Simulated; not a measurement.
**MgS: response to strain**

MgS is deformed so: equal xx and yy strain of +2 %. What stress and forces result, by LAPW, PAW and all-electron datasets made for the crystal?

Program: an electronic-structure code. Level of theory: DFT LDA, scalar-relativistic. These are calculated values, not measurements.

**1. The system as given**

The structure is cubic, space group Fm-3m (No. 225). Conventional cell: a = 5.203 Å, b = 5.203 Å, c = 5.203 Å, α = 90.00°, β = 90.00°, γ = 90.00°. Mg (site symmetry m-3m) is surrounded by 6 S at 2.60 Å. S (site symmetry m-3m) is surrounded by 6 Mg at 2.60 Å.

Structure file:

```cif
data_structure
_symmetry_space_group_name_H-M 'P 1'
_symmetry_Int_Tables_number 1
_cell_length_a 3.6793
_cell_length_b 3.6793
_cell_length_c 3.6793
_cell_angle_alpha 60.000
_cell_angle_beta 60.000
_cell_angle_gamma 60.000
_cell_volume 35.22
loop_
_atom_site_label
_atom_site_type_symbol
_atom_site_fract_x
_atom_site_fract_y
_atom_site_fract_z
_atom_site_occupancy
Mg1 Mg 0.00000 0.00000 0.00000 1
S1 S 0.50000 0.50000 0.50000 1
```

Atoms are numbered in the order of the input: Mg1, S2.

**2. The deformed structure**

Space group Fm-3m before, I4/mmm after.

**3. All-electron LAPW**

File input.yaml:

```yaml
crystal:
  lattice:
    - [0.0, 2.653683, 2.60165]
    - [2.653683, 0.0, 2.60165]
    - [2.653683, 2.653683, 0.0]
  atoms:
    - { symbol: Mg, position: [0.0, 0.0, 0.0] }
    - { symbol: S, position: [0.5, 0.5, 0.5] }
kpoints:
  mp_grid: { grid: [8, 8, 8] }
  band_path:
    path:
      - [0.0, 0.0, 0.0]
      - [0.0, 0.5, 0.5]
      - [0.25, 0.75, 0.5]
      - [0.0, 0.5, 0.0]
      - [0.0, 0.0, 0.0]
      - [0.5, 0.5, 0.0]
      - [0.38005, 0.61995, 0.0]
      - [-0.38005, 0.38005, 0.0]
      - [0.0, 0.0, 0.0]
    npoints: 5
scf:
  occupations: { method: fermi_dirac, width: 0.01 }
hamiltonian:
  xc: lda
  pseudopotentials: { kind: all_electron, lapw: { basis_error: 0.00025 } }
output:
  forces: true
  stress: true
  eigenvalues: true
```

Started as:

```console
$ dft run input.yaml --threads 1 --pin off --max-ram 3072MiB --backend cpu --events-out ev --progress --plain --runs-dir out
```

Output, cut to the lines that bear on the results:

```text
LAPW: plane waves up to 7.554 Å⁻¹, error target 2.5e-4 eV per atom; small_component_spin mean_spin; Mg in spheres of 1.326 Å, 10 of its electrons in bands, Dirac shells []; S in spheres of 1.276 Å, 14 of its electrons in bands, Dirac shells []
[...]
Pseudopotentials: kind: all_electron
Pseudopotential: Mg, LAPW, valence charge 10, Koelling and Harmon's equation, gaussian nucleus
Pseudopotential: S, LAPW, valence charge 14, Koelling and Harmon's equation, gaussian nucleus
Functional definition: SPW92
[...]
Crystal: 2 atoms, lattice volume = 36.642 Å³
Basis set: ecut = 217.39917591434238 eV, 275 PW (Γ), FFT grids on a1, a2, −a2+a3, exchange–correlation at level 2
Bands: 16, of which v1, the nominal top of the filled ones, is band 12 counted from 1 (11 counted from 0)
Symmetry: 16 space group operations
Space group: I4/mmm (ITA 139), of the structure as read, at distance tolerance 3.3e-5 Å
k-points: 59 of 512
[...]
SCF iter   1: F=—  HF=-16262.897498 eV  |F-HF|=—  |Δ(HF+E_count)|=         —  Δρ=3.94e-2  dr2=1.02e0  ethr=4.27e-3  ⟨swp⟩=2.0  Hψ=6617  notcnv=0
[...]
the basis was enlarged: its passes take 65.2 KiB over the memory plan, 1 of 1 planned eigensolver slots
[...]
SCF iter   6: F=-16262.453661 eV  HF=-16262.453661 eV  |F-HF|=4.12e-8  |Δ(HF+E_count)|=   2.04e-7  Δρ=1.74e-6  dr2=1.18e-9  ethr=1.53e-9  ⟨swp⟩=2.1  Hψ=2603  notcnv=0
[...]
NSCF: frozen V_eff on 41 k-points
SCF converged after 6 iterations
Free energy (F): -16262.453661 eV
[...]
E sigma→0 (E₀):  -16262.453661 eV
Fermi energy:    7.275461 eV
[...]
--- Forces (eV/Å), atoms counted from 1 ---
  atom   1  Mg     0.00000000     0.00000000     0.00000000
  atom   2  S      0.00000000     0.00000000     0.00000000
[...]
--- Stress (GPa, compression-positive) ---
       -6.237218       0.000000       0.000000
        0.000000      -6.237218       0.000000
        0.000000       0.000000      -4.712980
  P = ⅓ Tr σ = -5.7291 GPa (-57.291 kbar)
--- Band table (eV; the first three rows and the last of 59) ---
  k-point 0: bands = ["-196.7445", "-142.4330", "-142.4329", "-142.4329", "-68.0349", "-35.4523", "-35.4523", "-35.4477", "-6.3855", "5.9848", "6.0767", "6.0767", "9.2296", "13.8059", "13.8059", "14.0038"]
[...]
```

It took 9 s on 1 thread of Arm Neoverse V2, shared host; peak memory 0.29 GiB.

This run gives: pressure -5.73 GPa; gap 2.39 eV, indirect from Γ to M.

**4. Frozen-core PAW**

File input.yaml:

```yaml
crystal:
  lattice:
    - [0.0, 2.653683, 2.60165]
    - [2.653683, 0.0, 2.60165]
    - [2.653683, 2.653683, 0.0]
  atoms:
    - { symbol: Mg, position: [0.0, 0.0, 0.0] }
    - { symbol: S, position: [0.5, 0.5, 0.5] }
kpoints:
  mp_grid: { grid: [8, 8, 8] }
scf:
  occupations: { method: fermi_dirac, width: 0.01 }
hamiltonian:
  xc: lda
  pseudopotentials: { kind: paw }
output:
  forces: true
  stress: true
  eigenvalues: true
  efg: { contact_densities: true }
```

Started as:

```console
$ dft run input.yaml --threads 1 --pin off --max-ram 3072MiB --backend cpu --events-out ev --progress --plain --runs-dir out
```

Output, cut to the lines that bear on the results:

```text
[...]
Pseudopotentials: kind: paw
Pseudopotential: Mg, paw, valence charge 10, recommended cutoff 420 eV (normal)
Pseudopotential: S, paw, valence charge 6, recommended cutoff 420 eV (normal)
[... 1 set-up line as earlier in the session ...]
[...]
Crystal: 2 atoms, lattice volume = 36.642 Å³
Basis set: ecut = 420 eV, 725 PW (Γ)
Bands: 12, of which v1, the nominal top of the filled ones, is band 8 counted from 1 (7 counted from 0)
[... 2 set-up lines as earlier in the session ...]
k-points: 59 of 512
[...]
SCF iter   1: F=—  HF=-2774.126032 eV  |F-HF|=—  |Δ(HF+E_count)|=         —  Δρ=6.55e-3  dr2=9.95e-3  ethr=1.77e-3  ⟨swp⟩=7.0  Hψ=4445  notcnv=0
[...]
SCF iter   6: F=-2774.119817 eV  HF=-2774.119817 eV  |F-HF|=2.65e-9  |Δ(HF+E_count)|=   4.59e-9  Δρ=2.64e-6  dr2=3.28e-9  ethr=1.95e-10  ⟨swp⟩=2.1  Hψ=2358  notcnv=0
[...]
Fermi energy:    6.965831 eV
[...]
--- Forces (eV/Å), atoms counted from 1 ---
  atom   1  Mg    -0.00000000    -0.00000000     0.00000000
  atom   2  S      0.00000000     0.00000000     0.00000000
[...]
--- Stress (GPa, compression-positive) ---
       -6.257718       0.000000       0.000000
        0.000000      -6.257718       0.000000
        0.000000       0.000000      -4.737393
  P = ⅓ Tr σ = -5.7509 GPa (-57.509 kbar)
--- PAW observables at the nuclei: V_zz in 10²¹ V/m², potentials from the cell's mean, atoms counted from 1 ---
  atom   1  Mg V_zz =    -0.300156   η = 0.0000   by run symmetry: allowed
            electrostatic potential = -1099.653013 V   contact ρ = 7713.719036 e/Å³
  atom   2  S  V_zz =    -0.069960   η = 0.0000   by run symmetry: allowed
            electrostatic potential = -1633.105302 V   contact ρ = 19601.075743 e/Å³
--- Band table (eV; the first three rows and the last of 59) ---
  k-point 0: bands = ["-68.3547", "-35.7808", "-35.7808", "-35.7757", "-6.6957", "5.6760", "5.7680", "5.7680", "8.9194", "13.4945", "13.4945", "13.6924"]
[...]
```

Run time: 2.2 s. Hardware: 1 thread of Arm Neoverse V2, shared host; peak memory 0.3 GiB.

Result: pressure -5.75 GPa; gap on the k mesh 2.39 eV; Vzz Mg1 -0.30 (η = 0.00), S2 -0.07 (η = 0.00) (10²¹ V/m²).

**5. Datasets made for this crystal**

Edit input.yaml of step 4 so:

```diff
@@ -14,3 +14,3 @@
   xc: lda
-  pseudopotentials: { kind: paw }
+  pseudopotentials: { kind: all_electron, datasets: crystal }
 output:
```

Started as:

```console
$ dft run input.yaml --threads 1 --pin off --max-ram 3072MiB --backend cpu --events-out ev --progress --plain --runs-dir out
```

Output, cut to the lines that bear on the results:

```text
[...]
[... 1 set-up line as earlier in the session ...]
Pseudopotential: Mg, paw, valence charge 10, recommended cutoff 200 eV (normal), Koelling and Harmon's equation, gaussian nucleus
Pseudopotential: S, paw, valence charge 6, recommended cutoff 200 eV (normal), Koelling and Harmon's equation, gaussian nucleus
[... 1 set-up line as earlier in the session ...]
[...]
Crystal: 2 atoms, lattice volume = 36.642 Å³
Basis set: ecut = 200 eV, 259 PW (Γ)
Bands: 8, of which v1, the nominal top of the filled ones, is band 4 counted from 1 (3 counted from 0)
[... 2 set-up lines as earlier in the session ...]
k-points: 59 of 512
[...]
SCF iter   1: F=—  HF=-16262.857669 eV  |F-HF|=—  |Δ(HF+E_count)|=         —  Δρ=4.10e-2  dr2=1.22e0  ethr=1.57e-2  ⟨swp⟩=2.1  Hψ=2861  notcnv=0
[...]
--- Forces (eV/Å), atoms counted from 1 ---
  atom   1  Mg    -0.00000000     0.00000000     0.00000000
  atom   2  S      0.00000000     0.00000000     0.00000000
[...]
--- Stress (GPa, compression-positive) ---
       -6.236946       0.000000       0.000000
        0.000000      -6.236946       0.000000
        0.000000       0.000000      -4.712778
  P = ⅓ Tr σ = -5.7289 GPa (-57.289 kbar)
  It holds what live shells' own plane waves past their cutoff add
--- PAW observables at the nuclei: V_zz in 10²¹ V/m², potentials from the cell's mean, atoms counted from 1 ---
  atom   1  Mg V_zz =    -0.319122   η = 0.0000   by run symmetry: allowed
            electrostatic potential = -1097.733674 V   contact ρ = 7718.002671 e/Å³
  atom   2  S  V_zz =    -0.069724   η = 0.0000   by run symmetry: allowed
            electrostatic potential = -1629.775997 V   contact ρ = 19618.844751 e/Å³
--- Band table (eV; the first three rows and the last of 59) ---
  k-point 0: bands = ["-6.3855", "5.9848", "6.0767", "6.0767", "9.2296", "13.8058"]
[...]
```

It took 3.4 s on 1 thread of Arm Neoverse V2, shared host; peak memory 0.38 GiB.

This run gives: pressure -5.73 GPa; gap on the k mesh 2.39 eV; Vzz Mg1 -0.32 (η = 0.00), S2 -0.07 (η = 0.00) (10²¹ V/m²).

**6. Side by side**

Stress (GPa, compression positive):

| method | xx | yy | zz | yz | xz | xy |
| --- | --- | --- | --- | --- | --- | --- |
| LAPW | -6.24 | -6.24 | -4.71 | 0.00 | 0.00 | 0.00 |
| PAW | -6.26 | -6.26 | -4.74 | 0.00 | 0.00 | 0.00 |
| crystal datasets | -6.24 | -6.24 | -4.71 | 0.00 | 0.00 | 0.00 |

```
          method  pressure (GPa)  gap on the k mesh (eV)  Vzz Mg1 (10²¹ V/m²)  Vzz S2 (10²¹ V/m²)  SCF cycles, all passes
            LAPW           -5.73                    2.39                    –                   –                       6
             PAW           -5.75                    2.39                -0.30               -0.07                       6
crystal datasets           -5.73                    2.39                -0.32               -0.07                       7
```

**7. Outcome**

| quantity | value |
| --- | --- |
| pressure | LAPW -5.73, PAW -5.75, crystal datasets -5.73 GPa |
| largest shear or deviatoric stress (LAPW) | 1.02 GPa |

What this shows: The largest part of the stress beyond the pressure is 1.02 GPa in size, in the zz component; the atoms are carried along and not relaxed. No run of the undeformed cell stands beside it, so the pressure holds what the given cell had before the change. PAW: stress within 0.02 GPa of LAPW. Crystal datasets: stress within 0.01 GPa of LAPW.
